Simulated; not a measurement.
# AlH7O3Si2: a spread of methods and bases

Aim: run AlH7O3Si2 under a spread of inputs, and see what each costs and gives.

The runs use an electronic-structure code, Gaussian basis; the settings change from run to run.

**1. The geometry**

An earlier PBE0-D4 in a triple-zeta def2 set relaxation fixed the geometry.

SMILES `[OH][Al]([O][SiH3])[O][SiH3]`, 13 atoms, charge 0, spin multiplicity 1.

Atoms are counted from 1 here; the program's logs count them from 0.

Bond lengths: O1–Al2 1.684 Å, O1–H7 0.956 Å, Al2–O3 1.669 Å, Al2–O5 1.675 Å, O3–Si4 1.623 Å, Si4–H8 1.487 Å, Si4–H9 1.487 Å, Si4–H10 1.487 Å, O5–Si6 1.625 Å, Si6–H11 1.487 Å, Si6–H12 1.488 Å, Si6–H13 1.487 Å. Angles: Al2–O1–H7 122.4°, O1–Al2–O3 118.6°, O1–Al2–O5 121.1°, O3–Al2–O5 120.3°, Al2–O3–Si4 168.1°, O3–Si4–H8 109.7°, O3–Si4–H9 110.2°, O3–Si4–H10 110.4°, H8–Si4–H9 108.8°, H8–Si4–H10 108.8°, H9–Si4–H10 108.9°, Al2–O5–Si6 161.4°, O5–Si6–H11 109.7°, O5–Si6–H12 110.9°, O5–Si6–H13 109.7°, H11–Si6–H12 108.8°, H11–Si6–H13 108.9°, H12–Si6–H13 108.8°.

**2. CAM-B3LYP/6-31G***

Set apart from the defaults: coordinates scaled by 0.96, density fitting with cc-pVTZ-jkfit, D3(BJ) dispersion, the search for lower states set to off.

The input, in.yaml:

```yaml
crystal:
  periodic: [false, false, false]
  atoms:
    - {symbol: O, position_ang: [1.428114, 1.624060, -1.385528]}
    - {symbol: Al, position_ang: [0.462668, 0.626648, -0.556338]}
    - {symbol: O, position_ang: [1.112979, -0.308496, 0.570441]}
    - {symbol: Si, position_ang: [2.022121, -1.073130, 1.579135]}
    - {symbol: O, position_ang: [-1.117830, 0.567336, -0.848578]}
    - {symbol: Si, position_ang: [-2.623107, 0.165579, -0.765558]}
    - {symbol: H, position_ang: [1.111452, 2.181023, -2.041993]}
    - {symbol: H, position_ang: [1.263633, -2.085625, 2.239754]}
    - {symbol: H, position_ang: [2.538709, -0.172030, 2.558620]}
    - {symbol: H, position_ang: [3.114432, -1.688705, 0.896378]}
    - {symbol: H, position_ang: [-3.062400, -0.316832, -2.035049]}
    - {symbol: H, position_ang: [-2.825396, -0.857280, 0.210447]}
    - {symbol: H, position_ang: [-3.405888, 1.304237, -0.407620]}
basis:
  gaussian: {orbitals: "6-31G*", fitting: {mean_field: cc-pVTZ-jkfit}}
hamiltonian: {xc: {name: CAM-B3LYP}, dispersion: d3bj}
scf: {lower_state_search: off}
```

Started as:

```
$ dft run in.yaml --threads 4 --pin off --events-out ev --progress --plain --max-ram 11315MiB
```

The program printed:

```text
Functional definition: CAM-B3LYP
  name "CAM-B3LYP"
  cite "Yanai, Tew & Handy, Chem. Phys. Lett. 393, 51 (2004) doi:10.1016/j.cplett.2004.06.011"
  cite "Iikura, Tsuneda, Yanai & Hirao, J. Chem. Phys. 115, 3540 (2001) doi:10.1063/1.1383587"
  cite "Becke, Phys. Rev. A 38, 3098 (1988) doi:10.1103/PhysRevA.38.3098"
  cite "Lee, Yang & Parr, Phys. Rev. B 37, 785 (1988) doi:10.1103/PhysRevB.37.785"
  cite "Vosko, Wilk & Nusair, Can. J. Phys. 58, 1200 (1980) doi:10.1139/p80-159"
  parameter alpha = 0.19
  parameter beta = 0.46
  parameter omega = 0.33/bohr
  parameter ac = 0.81
  # Exact exchange under (alpha + beta erf(omega r))/r, Becke's under what is left of 1/r.
  exchange = (1 - alpha - beta)*b88_x + beta*b88_x_sr(omega) + alpha*exact_x + beta*exact_x_lr(omega)
  correlation = (1 - ac)*vwn5_c + ac*lyp_c
these checks for a lower state are left out or cut short: stability, starts, cluster_reference, orbital_swaps, neighbouring_geometries, increment
810 factors; integrals over basis functions are off by at most 1.1e-1 eV
810 factors; integrals over basis functions are off by at most 6.6e-7 eV
mean field evaluation 1: about -28597.3371 eV, gradient 8.6e1 eV
mean field evaluation 2: about -28589.0974 eV, gradient 1.1e2 eV
mean field evaluation 4: about -28609.5740 eV, gradient 2.6e0 eV
mean field evaluation 8: about -28609.5809 eV, gradient 5.9e-2 eV
mean field evaluation 16: about -28609.5809 eV, gradient 1.8e-6 eV
mean field -28609.58088097 eV, -1051.3827051051 hartree, gradient 1.8e-6 eV, S^2 0.000000; 0 other end points of the search recorded, 0 dependent functions left out
reference -28609.58103972 eV, -1051.3827109393 hartree; 36, 36 occupied and 80, 80 virtual orbitals, 810 factors
Total energy: -28609.82545990 eV, -1051.3916932150 hartree
Checks for a lower state left out: stability, starts, cluster_reference, orbital_swaps, neighbouring_geometries, increment
```

Wall time 1.2 s (4 threads of Intel Xeon Platinum 8175M at 2.50GHz, shared host); peak memory 0.69 GiB.

**3. BHLYP/def2-TZVPP**

Set apart from the defaults: unrestricted orbitals, a grid of angular degree 11, D4 dispersion, relativity set to scalar.

The input, in.yaml:

```yaml
crystal:
  periodic: [false, false, false]
  atoms:
    - {symbol: O, position_ang: [1.487619, 1.691729, -1.443258]}
    - {symbol: Al, position_ang: [0.481946, 0.652758, -0.579519]}
    - {symbol: O, position_ang: [1.159354, -0.321350, 0.594210]}
    - {symbol: Si, position_ang: [2.106376, -1.117844, 1.644932]}
    - {symbol: O, position_ang: [-1.164406, 0.590975, -0.883935]}
    - {symbol: Si, position_ang: [-2.732403, 0.172478, -0.797456]}
    - {symbol: H, position_ang: [1.157763, 2.271899, -2.127076]}
    - {symbol: H, position_ang: [1.316285, -2.172526, 2.333077]}
    - {symbol: H, position_ang: [2.644488, -0.179198, 2.665229]}
    - {symbol: H, position_ang: [3.244200, -1.759067, 0.933727]}
    - {symbol: H, position_ang: [-3.190000, -0.330033, -2.119843]}
    - {symbol: H, position_ang: [-2.943121, -0.893000, 0.219216]}
    - {symbol: H, position_ang: [-3.547800, 1.358580, -0.424604]}
basis:
  gaussian: {orbitals: def2-TZVPP, final_grid: {core_spheres: 5, valence_spheres: 4, degree: 11}}
magnetization: {spin_polarized: true, initial_magnetization: 0}
hamiltonian: {xc: {name: BHLYP}, dispersion: d4, pseudopotentials: {relativity: scalar}}
output: {forces: true}
```

Launched as before.

The program printed:

```text
Functional definition: BHLYP
  name "BHLYP"
  cite "Becke, J. Chem. Phys. 98, 1372 (1993) doi:10.1063/1.464304"
  cite "Becke, Phys. Rev. A 38, 3098 (1988) doi:10.1103/PhysRevA.38.3098"
  cite "Lee, Yang & Parr, Phys. Rev. B 37, 785 (1988) doi:10.1103/PhysRevB.37.785"
  parameter a = 0.5
  exchange = (1 - a)*b88_x + a*exact_x
  correlation = lyp_c
1869 factors; their error is unknown
mean field evaluation 1: about -28648.2437 eV, gradient 6.0e1 eV
mean field evaluation 2: about -28640.4189 eV, gradient 7.6e1 eV
mean field evaluation 4: about -28659.5987 eV, gradient 1.5e0 eV
mean field evaluation 8: about -28659.6193 eV, gradient 6.7e-2 eV
mean field evaluation 16: about -28659.7716 eV, gradient 3.7e-5 eV
mean field -28659.77155664 eV, -1053.2271784158 hartree, gradient 3.7e-5 eV, S^2 0.000000; 0 other end points of the search recorded, 0 dependent functions left out
the calculation of the forces begins
reference -28659.77181832 eV, -1053.2271880320 hartree; 36, 36 occupied and 281, 281 virtual orbitals, 1869 factors
Total energy: -28660.14660797 eV, -1053.2409612977 hartree
Relativity: scalar
Atom 0 at     1.487619     1.691729    -1.443258 Å, force    -0.448799     0.137759    -0.245393 eV/Å
Atom 1 at     0.481946     0.652758    -0.579519 Å, force     0.055578    -0.015753     0.030565 eV/Å
Atom 2 at     1.159354    -0.321350     0.594210 Å, force     0.055740    -0.017107     0.025807 eV/Å
Atom 3 at     2.106376    -1.117844     1.644932 Å, force    -0.062451     0.043322    -0.070834 eV/Å
Atom 4 at    -1.164406     0.590975    -0.883935 Å, force     0.003344    -0.056694     0.058590 eV/Å
Atom 5 at    -2.732403     0.172478    -0.797456 Å, force     0.076689    -0.027815     0.028309 eV/Å
Atom 6 at     1.157763     2.271899    -2.127076 Å, force     0.202125    -0.337277     0.400909 eV/Å
Atom 7 at     1.316285    -2.172526     2.333077 Å, force     0.155333     0.216502    -0.135529 eV/Å
Atom 8 at     2.644488    -0.179198     2.665229 Å, force    -0.121469    -0.183894    -0.204182 eV/Å
Atom 9 at     3.244200    -1.759067     0.933727 Å, force    -0.230503     0.129154     0.138234 eV/Å
Atom 10 at    -3.190000    -0.330033    -2.119843 Å, force     0.087265     0.106751     0.258145 eV/Å
Atom 11 at    -2.943121    -0.893000     0.219216 Å, force     0.067303     0.234617    -0.211980 eV/Å
Atom 12 at    -3.547800     1.358580    -0.424604 Å, force     0.159844    -0.229566    -0.072640 eV/Å
Dipole moment:    -0.140806     0.125649    -0.164486 e Å
```

Wall time 11 s (4 threads of Intel Xeon Platinum 8175M at 2.50GHz, shared host); peak memory 1.4 GiB.

Largest force 0.562 eV/Å, dipole 1.20 D, ⟨S²⟩ 0.000.

**4. B97M-V/aug-cc-pVDZ**

Set apart from the defaults: relativity set to scalar, high accuracy, the search for lower states set to full.

in.yaml: that of step 3 with these lines changed.

```diff
@@ -17,5 +17,6 @@
 basis:
-  gaussian: {orbitals: def2-TZVPP, final_grid: {core_spheres: 5, valence_spheres: 4, degree: 11}}
-magnetization: {spin_polarized: true, initial_magnetization: 0}
-hamiltonian: {xc: {name: BHLYP}, dispersion: d4, pseudopotentials: {relativity: scalar}}
+  gaussian: {orbitals: aug-cc-pVDZ}
+hamiltonian: {xc: {name: B97M-V}, pseudopotentials: {relativity: scalar}}
+accuracy: high
+scf: {lower_state_search: full}
 output: {forces: true}
```

The command is unchanged.

The program printed:

```text
Functional definition: B97M-V
  name "B97M-V"
  cite "Mardirossian & Head-Gordon, J. Chem. Phys. 142, 074111 (2015) doi:10.1063/1.4907719"
  cite "Becke, J. Chem. Phys. 107, 8554 (1997) doi:10.1063/1.475007"
  cite "Vydrov & Van Voorhis, J. Chem. Phys. 133, 244103 (2010) doi:10.1063/1.3521275"
  # Of w^i u^j: cxij and so on, Table III.
  parameter cx00 = 1.000
  parameter cx01 = 1.308
  parameter cx02 = 1.901
  parameter cx10 = 0.416
  parameter cx11 = 3.070
  parameter css00 = 1.000
  parameter css02 = -1.855
  parameter css10 = -5.668
  parameter css32 = -20.497
  parameter css42 = -20.364
  parameter cos00 = 1.000
  parameter cos01 = 1.573
  parameter cos03 = -6.298
  parameter cos10 = 2.535
  parameter cos32 = -6.427
  parameter b = 6.0
  parameter c = 0.01
  gx(w, u) = cx00 + cx01*u + cx02*u^2 + (cx10 + cx11*u)*w
  gss(w, u) = css00 + css02*u^2 + css10*w + (css32*w^3 + css42*w^4)*u^2
  gos(w, u) = cos00 + cos01*u + cos03*u^3 + cos10*w + cos32*w^3*u^2
  exchange = spin_sum(e_x_unif_s*gx(b97_w, b97_u_x))
  correlation = spin_sum(e_c_pw_mod_same_spin*gss(b97_w, b97_u_same))
      + integral(e_c_pw_mod_opposite_spin*gos(b97_w_opposite, b97_u_opposite)) + vv10(b, c)
4267 factors; integrals over basis functions are off by at most 3.8e-9 eV
mean field evaluation 1: about -28630.6552 eV, gradient 1.1e2 eV
mean field evaluation 2: about -28630.6539 eV, gradient 1.1e2 eV
mean field evaluation 4: about -28649.8802 eV, gradient 1.3e1 eV
mean field evaluation 8: about -28650.4866 eV, gradient 7.5e-1 eV
mean field evaluation 16: about -28650.4869 eV, gradient 5.6e-5 eV
mean field evaluation 32: about -28543.1986 eV, gradient 1.4e2 eV
mean field -28650.48688293 eV, -1052.8859729503 hartree, gradient 2.9e-8 eV, S^2 0.000000; 1 other end points of the search recorded, 0 dependent functions left out
the calculation of the forces begins
reference -28650.48690770 eV, -1052.8859738604 hartree; 36, 36 occupied and 177, 177 virtual orbitals, 4267 factors
Total energy: -28650.48690770 eV, -1052.8859738604 hartree
Relativity: scalar
Atom 0 at     1.487619     1.691729    -1.443258 Å, force     0.368162     0.378318    -0.313627 eV/Å
Atom 1 at     0.481946     0.652758    -0.579519 Å, force    -0.005748     0.061050    -0.062695 eV/Å
Atom 2 at     1.159354    -0.321350     0.594210 Å, force    -0.509290     0.213598    -0.343743 eV/Å
Atom 3 at     2.106376    -1.117844     1.644932 Å, force     0.688347    -0.533936     0.715290 eV/Å
Atom 4 at    -1.164406     0.590975    -0.883935 Å, force     0.570741     0.334544    -0.222958 eV/Å
Atom 5 at    -2.732403     0.172478    -0.797456 Å, force    -1.054013    -0.312361     0.090993 eV/Å
Atom 6 at     1.157763     2.271899    -2.127076 Å, force    -0.004338    -0.046567     0.047927 eV/Å
Atom 7 at     1.316285    -2.172526     2.333077 Å, force    -0.080681    -0.088744     0.054903 eV/Å
Atom 8 at     2.644488    -0.179198     2.665229 Å, force     0.045460     0.089837     0.095655 eV/Å
Atom 9 at     3.244200    -1.759067     0.933727 Å, force     0.104563    -0.062397    -0.068736 eV/Å
Atom 10 at    -3.190000    -0.330033    -2.119843 Å, force    -0.033410    -0.041050    -0.122821 eV/Å
Atom 11 at    -2.943121    -0.893000     0.219216 Å, force    -0.023472    -0.104431     0.099162 eV/Å
Atom 12 at    -3.547800     1.358580    -0.424604 Å, force    -0.066321     0.112140     0.030650 eV/Å
Dipole moment:    -0.108725     0.147780    -0.180140 e Å
```

Wall time 83 s (4 threads of Intel Xeon Platinum 8175M at 2.50GHz, shared host); peak memory 1.9 GiB.

Largest force 1.127 eV/Å, dipole 1.23 D.

**5. r2SCAN50/ANO-RCC-VTZP**

This run has D3(BJ) dispersion, relativity set to scalar.

in.yaml: that of step 4 with these lines changed.

```diff
@@ -17,6 +17,4 @@
 basis:
-  gaussian: {orbitals: aug-cc-pVDZ}
-hamiltonian: {xc: {name: B97M-V}, pseudopotentials: {relativity: scalar}}
-accuracy: high
-scf: {lower_state_search: full}
+  gaussian: {orbitals: ANO-RCC-VTZP}
+hamiltonian: {xc: {name: r2SCAN50}, dispersion: d3bj, pseudopotentials: {relativity: scalar}}
 output: {forces: true}
```

The command is unchanged.

The program printed:

```text
Warning: the engine holds no damping parameters fitted to this dispersion correction and functional, so the run takes those fitted to r2scan50 beside the three-body term, which d3bj leaves out (hamiltonian.dispersion, under Limitations)
Functional definition: r2SCAN50
  name "r2SCAN50"
  cite "Bursch, Neugebauer, Ehlert & Grimme, J. Chem. Phys. 156, 134105 (2022) doi:10.1063/5.0086040"
  cite "Furness, Kaplan, Ning, Perdew & Sun, J. Phys. Chem. Lett. 11, 8208 (2020) doi:10.1021/acs.jpclett.0c02405"
  cite "Furness, Kaplan, Ning, Perdew & Sun, J. Phys. Chem. Lett. 11, 9248 (2020) doi:10.1021/acs.jpclett.0c03077"
  parent r2scan
  parameter a = 0.5
  parameter k0 = 0.174
  parameter k1 = 0.065
  parameter a1 = 4.9479
  exchange = (1 - a)*r2scan_x(k0 = k0, k1 = k1, a1 = a1) + a*exact_x
  correlation = r2scan_c
2365 factors; their error is unknown
mean field evaluation 1: about -28649.5917 eV, gradient 8.0e1 eV
mean field evaluation 2: about -28645.1533 eV, gradient 9.4e1 eV
mean field evaluation 4: about -28659.6015 eV, gradient 1.8e0 eV
mean field evaluation 8: about -28660.0092 eV, gradient 5.7e-2 eV
mean field evaluation 16: about -28660.0092 eV, gradient 2.0e-5 eV
mean field -28660.00918221 eV, -1053.2359109941 hartree, gradient 2.0e-5 eV, S^2 0.000000; 0 other end points of the search recorded, 0 dependent functions left out
the calculation of the forces begins
reference -28660.00919670 eV, -1053.2359115268 hartree; 36, 36 occupied and 254, 254 virtual orbitals, 2365 factors
Total energy: -28660.11446846 eV, -1053.2397801926 hartree
Relativity: scalar
Atom 0 at     1.487619     1.691729    -1.443258 Å, force    -0.519753     0.189960    -0.317233 eV/Å
Atom 1 at     0.481946     0.652758    -0.579519 Å, force     0.007853    -0.030790     0.035005 eV/Å
Atom 2 at     1.159354    -0.321350     0.594210 Å, force     0.121787    -0.011448     0.039632 eV/Å
Atom 3 at     2.106376    -1.117844     1.644932 Å, force    -0.126468     0.101787    -0.136098 eV/Å
Atom 4 at    -1.164406     0.590975    -0.883935 Å, force    -0.073977    -0.109141     0.097314 eV/Å
Atom 5 at    -2.732403     0.172478    -0.797456 Å, force     0.205150     0.065622    -0.023194 eV/Å
Atom 6 at     1.157763     2.271899    -2.127076 Å, force     0.269327    -0.417647     0.499757 eV/Å
Atom 7 at     1.316285    -2.172526     2.333077 Å, force     0.127054     0.180079    -0.120007 eV/Å
Atom 8 at     2.644488    -0.179198     2.665229 Å, force    -0.096181    -0.148060    -0.175612 eV/Å
Atom 9 at     3.244200    -1.759067     0.933727 Å, force    -0.195291     0.111572     0.108350 eV/Å
Atom 10 at    -3.190000    -0.330033    -2.119843 Å, force     0.084558     0.083866     0.219405 eV/Å
Atom 11 at    -2.943121    -0.893000     0.219216 Å, force     0.052068     0.179147    -0.166974 eV/Å
Atom 12 at    -3.547800     1.358580    -0.424604 Å, force     0.143873    -0.194947    -0.060346 eV/Å
Dipole moment:    -0.144450     0.121191    -0.160498 e Å
```

It took 24 s on 4 threads of Intel Xeon Platinum 8175M at 2.50GHz, shared host; peak memory 1.7 GiB.

Largest force 0.705 eV/Å, dipole 1.19 D.

**6. r2SCAN/aug-cc-pVTZ**

Set apart from the defaults: D4 dispersion.

in.yaml: that of step 5 with these lines changed.

```diff
@@ -17,4 +17,4 @@
 basis:
-  gaussian: {orbitals: ANO-RCC-VTZP}
-hamiltonian: {xc: {name: r2SCAN50}, dispersion: d3bj, pseudopotentials: {relativity: scalar}}
+  gaussian: {orbitals: aug-cc-pVTZ}
+hamiltonian: {xc: {name: r2SCAN}, dispersion: d4}
 output: {forces: true}
```

Launched as before.

The program printed:

```text
Functional definition: r2SCAN
  name "r2SCAN"
  cite "Furness, Kaplan, Ning, Perdew & Sun, J. Phys. Chem. Lett. 11, 8208 (2020) doi:10.1021/acs.jpclett.0c02405"
  cite "Furness, Kaplan, Ning, Perdew & Sun, J. Phys. Chem. Lett. 11, 9248 (2020) doi:10.1021/acs.jpclett.0c03077"
  parent r2scan
  parameter k0 = 0.174
  parameter k1 = 0.065
  parameter a1 = 4.9479
  exchange = r2scan_x(k0 = k0, k1 = k1, a1 = a1)
  correlation = r2scan_c
2125 factors; their error is unknown
mean field evaluation 1: about -28593.1519 eV, gradient 1.1e2 eV
mean field evaluation 2: about -28518.8140 eV, gradient 2.2e2 eV
mean field evaluation 4: about -28612.4797 eV, gradient 6.9e0 eV
mean field evaluation 8: about -28612.5913 eV, gradient 2.4e-1 eV
mean field evaluation 16: about -28612.5590 eV, gradient 2.9e-4 eV
mean field -28612.55898869 eV, -1051.4921485455 hartree, gradient 1.5e-5 eV, S^2 0.000000; 0 other end points of the search recorded, 0 dependent functions left out
the calculation of the forces begins
reference -28612.55901877 eV, -1051.4921496509 hartree; 36, 36 occupied and 413, 413 virtual orbitals, 2125 factors
Total energy: -28612.63339752 eV, -1051.4948830193 hartree
Atom 0 at     1.487619     1.691729    -1.443258 Å, force     0.178308     0.128793    -0.095424 eV/Å
Atom 1 at     0.481946     0.652758    -0.579519 Å, force    -0.046590    -0.025255     0.016483 eV/Å
Atom 2 at     1.159354    -0.321350     0.594210 Å, force    -0.070778     0.037355    -0.053456 eV/Å
Atom 3 at     2.106376    -1.117844     1.644932 Å, force     0.156644    -0.143596     0.184276 eV/Å
Atom 4 at    -1.164406     0.590975    -0.883935 Å, force     0.068691     0.063901    -0.051474 eV/Å
Atom 5 at    -2.732403     0.172478    -0.797456 Å, force    -0.260312    -0.059879     0.003684 eV/Å
Atom 6 at     1.157763     2.271899    -2.127076 Å, force    -0.004181     0.043270    -0.046215 eV/Å
Atom 7 at     1.316285    -2.172526     2.333077 Å, force     0.000196    -0.018595     0.017031 eV/Å
Atom 8 at     2.644488    -0.179198     2.665229 Å, force     0.011879     0.007158     0.020859 eV/Å
Atom 9 at     3.244200    -1.759067     0.933727 Å, force     0.020572    -0.015048    -0.002653 eV/Å
Atom 10 at    -3.190000    -0.330033    -2.119843 Å, force    -0.018192    -0.010081    -0.014587 eV/Å
Atom 11 at    -2.943121    -0.893000     0.219216 Å, force    -0.014063    -0.018279     0.015557 eV/Å
Atom 12 at    -3.547800     1.358580    -0.424604 Å, force    -0.022172     0.010256     0.005919 eV/Å
Dipole moment:    -0.122602     0.131988    -0.166639 e Å
```

It took 14 s on 4 threads of Intel Xeon Platinum 8175M at 2.50GHz, shared host; peak memory 1.2 GiB.

Largest force 0.281 eV/Å, dipole 1.18 D.

**7. CAM-B3LYP/def2-SVP**

Set apart from the defaults: D4 dispersion.

in.yaml: that of step 6 with these lines changed.

```diff
@@ -17,4 +17,4 @@
 basis:
-  gaussian: {orbitals: aug-cc-pVTZ}
-hamiltonian: {xc: {name: r2SCAN}, dispersion: d4}
+  gaussian: {orbitals: def2-SVP}
+hamiltonian: {xc: {name: CAM-B3LYP}, dispersion: d4}
 output: {forces: true}
```

Launched as before.

The program printed:

```text
Functional definition: CAM-B3LYP
  name "CAM-B3LYP"
  cite "Yanai, Tew & Handy, Chem. Phys. Lett. 393, 51 (2004) doi:10.1016/j.cplett.2004.06.011"
  cite "Iikura, Tsuneda, Yanai & Hirao, J. Chem. Phys. 115, 3540 (2001) doi:10.1063/1.1383587"
  cite "Becke, Phys. Rev. A 38, 3098 (1988) doi:10.1103/PhysRevA.38.3098"
  cite "Lee, Yang & Parr, Phys. Rev. B 37, 785 (1988) doi:10.1103/PhysRevB.37.785"
  cite "Vosko, Wilk & Nusair, Can. J. Phys. 58, 1200 (1980) doi:10.1139/p80-159"
  parameter alpha = 0.19
  parameter beta = 0.46
  parameter omega = 0.33/bohr
  parameter ac = 0.81
  # Exact exchange under (alpha + beta erf(omega r))/r, Becke's under what is left of 1/r.
  exchange = (1 - alpha - beta)*b88_x + beta*b88_x_sr(omega) + alpha*exact_x + beta*exact_x_lr(omega)
  correlation = (1 - ac)*vwn5_c + ac*lyp_c
1229 factors; integrals over basis functions are off by at most 1.1e-3 eV
469 factors; integrals over basis functions are off by at most 9.1e-6 eV
mean field evaluation 1: about -28588.6438 eV, gradient 8.3e1 eV
mean field evaluation 2: about -28578.8429 eV, gradient 1.1e2 eV
mean field evaluation 4: about -28600.2632 eV, gradient 3.2e0 eV
mean field evaluation 8: about -28600.3567 eV, gradient 8.8e-2 eV
mean field evaluation 16: about -28600.3567 eV, gradient 1.8e-5 eV
mean field -28600.35674513 eV, -1051.0437243655 hartree, gradient 1.8e-5 eV, S^2 0.000000; 0 other end points of the search recorded, 0 dependent functions left out
the calculation of the forces begins
reference -28600.35691770 eV, -1051.0437307073 hartree; 36, 36 occupied and 95, 95 virtual orbitals, 1229 factors
Total energy: -28600.60930152 eV, -1051.0530056414 hartree
Atom 0 at     1.487619     1.691729    -1.443258 Å, force     0.027604    -0.105275     0.116733 eV/Å
Atom 1 at     0.481946     0.652758    -0.579519 Å, force     0.159698     0.143667    -0.114365 eV/Å
Atom 2 at     1.159354    -0.321350     0.594210 Å, force    -0.265911     0.167042    -0.237615 eV/Å
Atom 3 at     2.106376    -1.117844     1.644932 Å, force     0.342077    -0.298046     0.393829 eV/Å
Atom 4 at    -1.164406     0.590975    -0.883935 Å, force     0.397118     0.137480    -0.055737 eV/Å
Atom 5 at    -2.732403     0.172478    -0.797456 Å, force    -0.604295    -0.119339    -0.009655 eV/Å
Atom 6 at     1.157763     2.271899    -2.127076 Å, force    -0.009738     0.194976    -0.206936 eV/Å
Atom 7 at     1.316285    -2.172526     2.333077 Å, force    -0.000706    -0.048317     0.042959 eV/Å
Atom 8 at     2.644488    -0.179198     2.665229 Å, force     0.033245     0.010466     0.055322 eV/Å
Atom 9 at     3.244200    -1.759067     0.933727 Å, force     0.050784    -0.039245    -0.000425 eV/Å
Atom 10 at    -3.190000    -0.330033    -2.119843 Å, force    -0.047455    -0.026444    -0.032977 eV/Å
Atom 11 at    -2.943121    -0.893000     0.219216 Å, force    -0.024798    -0.038734     0.033554 eV/Å
Atom 12 at    -3.547800     1.358580    -0.424604 Å, force    -0.057622     0.021770     0.015314 eV/Å
Dipole moment:    -0.137565     0.142042    -0.181648 e Å
```

Run time: 2.7 s. Hardware: 4 threads of Intel Xeon Platinum 8175M at 2.50GHz, shared host; peak memory 0.69 GiB.

Largest force 0.616 eV/Å, dipole 1.29 D.

[end of part 1 of 2]
